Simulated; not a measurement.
# GaCO (doublet): one geometry, many settings

Aim: run GaCO (doublet) at one geometry under a spread of methods and options, and see what each costs and gives.

Computed with an electronic-structure code, Gaussian basis. Level: the settings change from run to run.

25 further runs of the same task are left out: 4 for a known fault of the program, 8 that didn't finish, 13 set aside as unsound or not needed. Runs told in other sessions of the task aren't counted.

### Step 1. What is computed

The geometry is a PBE0/def2-TZVP stationary point (not a proven minimum). No spin-orbit coupling is included. The filled d shell of Ga may be among the frozen orbitals whatever the setting's name suggests.

3 atoms, charge 0, spin multiplicity 2.

Atoms are counted from 1 here; the program's logs count them from 0.

Bond lengths: Ga1–C2 2.188 Å, C2–O3 1.145 Å. Angles: Ga1–C2–O3 180.0°.

### Step 2. HF (UHF)/6-31G

Contents of in.yaml:

```yaml
crystal:
  periodic: [false, false, false]
  atoms:
    - {symbol: Ga, position_ang: [0.000000, 0.000000, 1.840547]}
    - {symbol: C, position_ang: [0.000000, 0.000000, -0.347787]}
    - {symbol: O, position_ang: [0.000000, 0.000000, -1.492760]}
basis:
  gaussian: {orbitals: 6-31G}
magnetization: {spin_polarized: true, initial_magnetization: 1}
hamiltonian: {xc: hf}
accuracy: high
scf: {lower_state_search: full}
output: {orbitals: {seedname: orbitals}}
```

Started as:

```sh
dft run in.yaml --threads 1 --pin off --events-out ev --progress --plain --max-ram 2393MiB
```

What it wrote:

```text
Functional definition: HF
  name "HF"
  cite "Fock, Z. Phys. 61, 126 (1930) doi:10.1007/BF01340294"
  parent pbe
  exchange = exact_x
  correlation = 0
787 factors; integrals over basis functions are off by at most 4.4e-9 eV
mean field evaluation 1: about -55388.5811 eV, gradient 1.8e1 eV
mean field evaluation 2: about -55388.7629 eV, gradient 1.8e1 eV
mean field evaluation 4: about -55390.2442 eV, gradient 1.6e0 eV
mean field evaluation 8: about -55390.2899 eV, gradient 4.0e-1 eV
mean field evaluation 16: about -55390.3057 eV, gradient 2.2e-5 eV
mean field evaluation 32: about -55388.0413 eV, gradient 6.7e0 eV
mean field evaluation 64: about -55390.2989 eV, gradient 3.4e-1 eV
mean field evaluation 96: about -55384.0617 eV, gradient 1.4e0 eV
mean field evaluation 128: about -55386.9126 eV, gradient 1.2e-3 eV
mean field evaluation 160: about -55390.3057 eV, gradient 2.1e-8 eV
mean field -55390.30571464 eV, -2035.5561901153 hartree, gradient 3.0e-8 eV, S^2 0.756675; 4 other end points of the search recorded, 0 dependent functions left out
reference -55390.30571464 eV, -2035.5561901153 hartree; 23, 22 occupied and 24, 25 virtual orbitals, 787 factors
Total energy: -55390.30571464 eV, -2035.5561901153 hartree
```

Wall time 3.5 s (1 thread of Intel Xeon Platinum 8259CL at 2.50GHz, shared host).

From the report: ⟨S²⟩ of the determinant 0.757 (pure doublet: 0.75).

### Step 3. CASSCF(1,2)/cc-pVDZ

Contents of in.yaml:

```yaml
crystal:
  periodic: [false, false, false]
  atoms:
    - {symbol: Ga, position_ang: [0.000000, 0.000000, 1.840547]}
    - {symbol: C, position_ang: [0.000000, 0.000000, -0.347787]}
    - {symbol: O, position_ang: [0.000000, 0.000000, -1.492760]}
basis:
  gaussian: {orbitals: cc-pVDZ}
magnetization: {spin_polarized: false, initial_magnetization: 1}
hamiltonian: {pseudopotentials: {relativity: scalar}}
correlation: {active_space: {window: {electrons: 1, orbitals: 2}}}
scf: {lower_state_search: off}
output: {forces: true}
```

Same command.

What it wrote, shortened:

```text
Functional definition: HF
  name "HF"
  cite "Fock, Z. Phys. 61, 126 (1930) doi:10.1007/BF01340294"
  parent pbe
[...]
584 factors; integrals over basis functions are off by at most 1.4e-3 eV
[...]
mean field -55811.17727142 eV, -2051.0229345500 hartree, gradient 2.6e-6 eV, S^2 0.750000; 0 other end points of the search recorded, 0 dependent functions left out
reference -55811.17727142 eV, -2051.0229345500 hartree; 23, 22 occupied and 32, 33 virtual orbitals, 584 factors
state -55811.17727142 eV, -2051.0229345500 hartree
[...]
Total energy: -55811.17727142 eV, -2051.0229345500 hartree
Relativity: scalar
Atom 0 at     0.000000     0.000000     1.840547 Å, force     0.000000    -0.000000     0.765948 eV/Å
Atom 1 at     0.000000     0.000000    -0.347787 Å, force    -0.000000     0.000000    -4.078175 eV/Å
Atom 2 at     0.000000     0.000000    -1.492760 Å, force     0.000000    -0.000000     3.312227 eV/Å
Dipole moment:     0.000000     0.000000    -0.040611 e Å
Checks for a lower state left out: stability, starts, cluster_reference, orbital_swaps, neighbouring_geometries, increment
```

Run time: 1.4 s. Hardware: 1 thread of Intel Xeon Platinum 8259CL at 2.50GHz, shared host.

From the report: 2 determinants; active occupations 1.00, 0.00. With so small a space the active step adds no correlation: the energy is the mean field's.

### Step 4. HF (UHF)/6-31G

Contents of in.yaml:

```yaml
crystal:
  periodic: [false, false, false]
  atoms:
    - {symbol: Ga, position_ang: [0.000000, 0.000000, 1.840547]}
    - {symbol: C, position_ang: [0.000000, 0.000000, -0.347787]}
    - {symbol: O, position_ang: [0.000000, 0.000000, -1.492760]}
basis:
  gaussian: {orbitals: 6-31G}
magnetization: {spin_polarized: true, initial_magnetization: 1}
hamiltonian: {xc: hf}
accuracy: high
scf: {lower_state_search: full}
output: {forces: true, orbitals: {seedname: orbitals}}
```

Same command.

What it wrote, shortened:

```text
Functional definition: HF
  name "HF"
  cite "Fock, Z. Phys. 61, 126 (1930) doi:10.1007/BF01340294"
  parent pbe
[...]
787 factors; integrals over basis functions are off by at most 4.4e-9 eV
[...]
mean field -55390.30571464 eV, -2035.5561901153 hartree, gradient 3.0e-8 eV, S^2 0.756675; 4 other end points of the search recorded, 0 dependent functions left out
[...]
reference -55390.30571464 eV, -2035.5561901153 hartree; 23, 22 occupied and 24, 25 virtual orbitals, 787 factors
Total energy: -55390.30571464 eV, -2035.5561901153 hartree
Atom 0 at     0.000000     0.000000     1.840547 Å, force    -0.000000     0.000000     0.365282 eV/Å
Atom 1 at     0.000000     0.000000    -0.347787 Å, force     0.000000    -0.000000    -0.238036 eV/Å
Atom 2 at     0.000000     0.000000    -1.492760 Å, force    -0.000000     0.000000    -0.127246 eV/Å
Dipole moment:     0.000000    -0.000000     0.063635 e Å
```

It took 4.8 s on 1 thread of Intel Xeon Platinum 8259CL at 2.50GHz, shared host.

From the report: ⟨S²⟩ of the determinant 0.757 (pure doublet: 0.75).

### Step 5. CCSD on ROHF/6-31G*

Contents of in.yaml:

```yaml
crystal:
  periodic: [false, false, false]
  atoms:
    - {symbol: Ga, position_ang: [0.000000, 0.000000, 1.840547]}
    - {symbol: C, position_ang: [0.000000, 0.000000, -0.347787]}
    - {symbol: O, position_ang: [0.000000, 0.000000, -1.492760]}
basis:
  gaussian: {orbitals: "6-31G*"}
magnetization: {spin_polarized: false, initial_magnetization: 1}
correlation: {method: ccsd, electrons: outside_noble_gas}
scf: {lower_state_search: full}
```

Launched as before.

What it wrote, shortened:

```text
Functional definition: HF
  name "HF"
  cite "Fock, Z. Phys. 61, 126 (1930) doi:10.1007/BF01340294"
  parent pbe
[...]
583 factors; integrals over basis functions are off by at most 5.3e-4 eV
[...]
mean field -55393.21626109 eV, -2035.6631507247 hartree, gradient 2.6e-6 eV, S^2 0.750000; 9 other end points of the search recorded, 0 dependent functions left out
[...]
determinant -55393.21626109 eV, -2035.6631507247 hartree, with singles and doubles -55402.70636130 eV, -2036.0119054745 hartree
determinant -55389.99799316 eV, -2035.5448815596 hartree, with singles and doubles -55399.72935314 eV, -2035.9025024427 hartree
determinant -55389.84806512 eV, -2035.5393718056 hartree, with singles and doubles -55399.46927429 eV, -2035.8929447212 hartree
16 core orbitals not correlated, not the lowest: weight in the atoms' cores, before any rotation towards them, 0.998 or more for the frozen orbitals, at most 0.002 for the correlated occupied ones
reference -55393.21626109 eV, -2035.6631507247 hartree; 7, 6 occupied and 42, 43 virtual orbitals, 583 factors
second order -9.03273683 eV of doubles, -0.03286196 eV of singles
cycle   1  -9.48973807 eV  change    3.6e-4 eV  update   1.2e-3
[...]
cycle   8  -9.48989439 eV  change    9.6e-6 eV  update   2.5e-6
Total energy: -55402.70615549 eV, -2036.0118979112 hartree
```

Run time: 11 s. Hardware: 1 thread of Intel Xeon Platinum 8259CL at 2.50GHz, shared host.

From the report: correlation -9.4899 eV; T1 0.022; largest double amplitude 0.08.

### Step 6. NEVPT4(SD)(13,7)/STO-3G

in.yaml: that of step 5 with these lines changed.

```diff
@@ -7,5 +7,4 @@
 basis:
-  gaussian: {orbitals: "6-31G*"}
+  gaussian: {orbitals: STO-3G}
 magnetization: {spin_polarized: false, initial_magnetization: 1}
-correlation: {method: ccsd, electrons: outside_noble_gas}
-scf: {lower_state_search: full}
+correlation: {method: fic_nevpt4_sd, electrons: outside_noble_gas, active_space: {window: {electrons: 13, orbitals: 7}}}
```

The command is unchanged.

What it wrote, shortened:

```text
Functional definition: HF
  name "HF"
  cite "Fock, Z. Phys. 61, 126 (1930) doi:10.1007/BF01340294"
  parent pbe
[...]
312 factors; integrals over basis functions are off by at most 2.7e-5 eV
[...]
mean field -54753.29803342 eV, -2012.1465896100 hartree, gradient 1.9e-6 eV, S^2 0.750000; 24 other end points of the search recorded, 0 dependent functions left out
reference -54753.29803342 eV, -2012.1465896100 hartree; 23, 22 occupied and 5, 6 virtual orbitals, 312 factors
state -54753.29803342 eV, -2012.1465896100 hartree
state -54753.29803342 eV, -2012.1465896100 hartree; corrected -54757.76017559 eV, -2012.3105703100 hartree
WARN: 6 active orbitals are nearly empty or full. The corrections depend on them more than the energy does, and are more stable in an active space without them
Total energy: -54757.76017559 eV, -2012.3105703100 hartree
```

It took 15 s on 1 thread of Intel Xeon Platinum 8259CL at 2.50GHz, shared host.

From the report: 4 determinants; active occupations 2.00, 2.00, 2.00, 2.00, 2.00, 2.00, 1.00. The report marks this result as in doubt.

### Step 7. NEVPT2(5,5)/cc-pVDZ

Contents of in.yaml:

```yaml
crystal:
  periodic: [false, false, false]
  atoms:
    - {symbol: Ga, position_ang: [0.000000, 0.000000, 1.840547]}
    - {symbol: C, position_ang: [0.000000, 0.000000, -0.347787]}
    - {symbol: O, position_ang: [0.000000, 0.000000, -1.492760]}
basis:
  gaussian: {orbitals: cc-pVDZ}
magnetization: {spin_polarized: false, initial_magnetization: 1}
correlation: {method: sc_nevpt2, electrons: outside_noble_gas, active_space: {window: {electrons: 5, orbitals: 5}}}
scf: {lower_state_search: off}
output: {forces: true}
```

Launched as before.

What it wrote, shortened:

```text
Functional definition: HF
  name "HF"
  cite "Fock, Z. Phys. 61, 126 (1930) doi:10.1007/BF01340294"
  parent pbe
[...]
586 factors; integrals over basis functions are off by at most 1.4e-3 eV
[...]
mean field -55400.24808178 eV, -2035.9215653684 hartree, gradient 5.0e-6 eV, S^2 0.750000; 0 other end points of the search recorded, 0 dependent functions left out
reference -55400.24808178 eV, -2035.9215653684 hartree; 23, 22 occupied and 32, 33 virtual orbitals, 586 factors
state -55401.40302151 eV, -2035.9640086206 hartree
state -55401.40302151 eV, -2035.9640086206 hartree; corrected -55409.41123701 eV, -2036.2583051121 hartree
[...]
Total energy: -55409.41123701 eV, -2036.2583051121 hartree
Atom 0 at     0.000000     0.000000     1.840547 Å, force    -0.000000     0.000000     0.504164 eV/Å
Atom 1 at     0.000000     0.000000    -0.347787 Å, force     0.000000    -0.000000     0.585437 eV/Å
Atom 2 at     0.000000     0.000000    -1.492760 Å, force    -0.000000     0.000000    -1.089602 eV/Å
Dipole moment:     0.000000    -0.000000    -0.164267 e Å
Checks for a lower state left out: stability, starts, cluster_reference, orbital_swaps, neighbouring_geometries, increment
```

Run time: 6.5 s. Hardware: 1 thread of Intel Xeon Platinum 8259CL at 2.50GHz, shared host.

From the report: 48 determinants; active occupations 1.95, 1.94, 1.00, 0.06, 0.05.

### Step 8. CCSD on UHF/cc-pVDZ

Contents of in.yaml:

```yaml
crystal:
  periodic: [false, false, false]
  atoms:
    - {symbol: Ga, position_ang: [0.000000, 0.000000, 1.840547]}
    - {symbol: C, position_ang: [0.000000, 0.000000, -0.347787]}
    - {symbol: O, position_ang: [0.000000, 0.000000, -1.492760]}
basis:
  gaussian: {orbitals: cc-pVDZ}
magnetization: {spin_polarized: true, initial_magnetization: 1}
correlation: {method: ccsd, electrons: outside_noble_gas}
output: {forces: true}
```

Same command.

What it wrote, shortened:

```text
Functional definition: HF
  name "HF"
  cite "Fock, Z. Phys. 61, 126 (1930) doi:10.1007/BF01340294"
  parent pbe
[...]
586 factors; integrals over basis functions are off by at most 1.4e-3 eV
[...]
mean field -55400.32026034 eV, -2035.9242178819 hartree, gradient 2.3e-6 eV, S^2 0.765538; 6 other end points of the search recorded, 0 dependent functions left out
determinant -55400.32026034 eV, -2035.9242178819 hartree, with singles and doubles -55409.89622892 eV, -2036.2761282360 hartree
determinant -55397.35415617 eV, -2035.8152155639 hartree, with singles and doubles -55406.71927953 eV, -2036.1593774997 hartree
determinant -55397.09256324 eV, -2035.8056022010 hartree, with singles and doubles -55406.92831599 eV, -2036.1670594477 hartree
16 core orbitals not correlated, not the lowest: weight in the atoms' cores, before any rotation towards them, 0.998 or more for the frozen orbitals, at most 0.002 for the correlated occupied ones
reference -55400.32026034 eV, -2035.9242178819 hartree; 7, 6 occupied and 32, 33 virtual orbitals, 586 factors
second order -9.09294363 eV of doubles, -0.00000000 eV of singles
cycle   1  -9.57573951 eV  change    2.3e-4 eV  update   1.1e-3
[...]
cycle  11  -9.57581084 eV  change   -4.6e-7 eV  update   1.6e-7
[...]
Total energy: -55409.89607119 eV, -2036.2761224396 hartree
Atom 0 at     0.000000     0.000000     1.840547 Å, force     0.000000     0.000000     0.612912 eV/Å
Atom 1 at     0.000000     0.000000    -0.347787 Å, force    -0.000000    -0.000000     0.089597 eV/Å
Atom 2 at     0.000000     0.000000    -1.492760 Å, force     0.000000     0.000000    -0.702509 eV/Å
Dipole moment:    -0.000000    -0.000000    -0.131920 e Å
```

Wall time 11 s (1 thread of Intel Xeon Platinum 8259CL at 2.50GHz, shared host).

From the report: ⟨S²⟩ of the determinant 0.766 (pure doublet: 0.75); correlation -9.5758 eV; T1 0.021; largest double amplitude 0.09.

### Step 9. CCSDT(Q)/B on UHF/STO-3G

in.yaml: that of step 8 with these lines changed.

```diff
@@ -7,5 +7,4 @@
 basis:
-  gaussian: {orbitals: cc-pVDZ}
+  gaussian: {orbitals: STO-3G}
 magnetization: {spin_polarized: true, initial_magnetization: 1}
-correlation: {method: ccsd, electrons: outside_noble_gas}
-output: {forces: true}
+correlation: {method: ccsdt_q_b, electrons: valence}
```

The command is unchanged.

What it wrote, shortened:

```text
Functional definition: HF
  name "HF"
  cite "Fock, Z. Phys. 61, 126 (1930) doi:10.1007/BF01340294"
  parent pbe
[...]
383 factors; integrals over basis functions are off by at most 4.8e-8 eV
[...]
mean field -54754.75076587 eV, -2012.1999765427 hartree, gradient 1.8e-6 eV, S^2 1.775208; 27 other end points of the search recorded, 0 dependent functions left out
determinant -54754.75076587 eV, -2012.1999765427 hartree, with singles and doubles -54759.01630075 eV, -2012.3567320581 hartree
determinant -54754.63132145 eV, -2012.1955870412 hartree, with singles and doubles -54758.91452332 eV, -2012.3529918067 hartree
determinant -54754.61828766 eV, -2012.1951080582 hartree, with singles and doubles -54758.90110851 eV, -2012.3524988216 hartree
determinant -54754.23688765 eV, -2012.1810918664 hartree, with singles and doubles -54758.74723060 eV, -2012.3468439128 hartree
[...]
determinant -54754.02586039 eV, -2012.1733367576 hartree, with singles and doubles -54758.77004875 eV, -2012.3476824642 hartree
determinant -54754.02289911 eV, -2012.1732279324 hartree, with singles and doubles -54758.80291208 eV, -2012.3488901693 hartree
11 core orbitals not correlated: weight in the atoms' cores, before any rotation towards them, 0.999 or more for the frozen orbitals, at most 0.000 for the correlated occupied ones
reference -54754.75076587 eV, -2012.1999765427 hartree; 12, 11 occupied and 5, 6 virtual orbitals, 383 factors
second order -4.06673520 eV of doubles, -0.00000000 eV of singles
cycle   1  -3.88702103 eV  change    1.8e-1 eV  update   1.2e-1
[...]
cycle  18  -4.69409544 eV  change   -3.0e-7 eV  update   2.2e-6
perturbative correction -0.02834562 eV, -0.0010416821 hartree
WARN: the results are in doubt because among natural orbitals full CI differs from the method by +0.335 eV
Total energy: -54759.47320693 eV, -2012.3735230505 hartree
In doubt: among natural orbitals full CI differs from the method by +0.335 eV
```

Wall time 45 s (1 thread of Intel Xeon Platinum 8259CL at 2.50GHz, shared host); peak memory 0.53 GiB.

From the report: ⟨S²⟩ of the determinant 1.775 (pure doublet: 0.75); correlation -4.7224 eV; T1 0.016; largest double amplitude 0.78. The determinant of CCSDT(Q)/B (⟨S²⟩ 1.78) is far from a pure spin state, so its energy mixes those of several spin states; high orders of coupled cluster remove much of that, low ones don't. The program marks this result as in doubt; its last lines say why.

### Step 10. The runs in one table

Where basis and cores are those of an earlier UCCSDT(Q)/cc-pVDZ run (-55410.3383 eV), and the records show the same count of frozen orbitals and kind of state, the miss against it is given; a blank cell means that this couldn't be shown. † marks a result that the program doubts.

```tsv
level	correlated	functions	energy (eV)	from UCCSDT(Q) (meV)	time
HF (UHF)/6-31G		47	-55390.3057		3.5 s
CASSCF(1,2)/cc-pVDZ (relativity set)		55	-55811.1773		1.4 s
HF (UHF)/6-31G		47	-55390.3057		4.8 s
CCSD on ROHF/6-31G*	outside noble gas	65	-55402.7062		11 s
NEVPT4(SD)(13,7)/STO-3G †	outside noble gas	28	-54757.7602		15 s
NEVPT2(5,5)/cc-pVDZ	outside noble gas	55	-55409.4112	927.1	6.5 s
CCSD on UHF/cc-pVDZ	outside noble gas	55	-55409.8961	442.2	11 s
CCSDT(Q)/B on UHF/STO-3G †	valence	28	-54759.4732		45 s
```

### Step 11. Summary of results

```
quantity                                        value
    runs                                            8
quickest  CASSCF(1,2)/cc-pVDZ (relativity set), 1.4 s
 slowest             CCSDT(Q)/B on UHF/STO-3G †, 45 s
```

What this shows: Total energies in different bases, with other cores or another treatment of relativity can't be set against each other. «valence» and «outside noble gas» are the program's key words; the logs give how many orbitals each freezes, and for Ga to Kr the 3d shell needn't follow the word's plain sense. CCSDT(Q)/B on UHF/STO-3G † took 31 times as long as CASSCF(1,2)/cc-pVDZ (relativity set); the jobs differ in more than the method. Among the correlated runs with a miss given, it spans +442 to +927 meV.
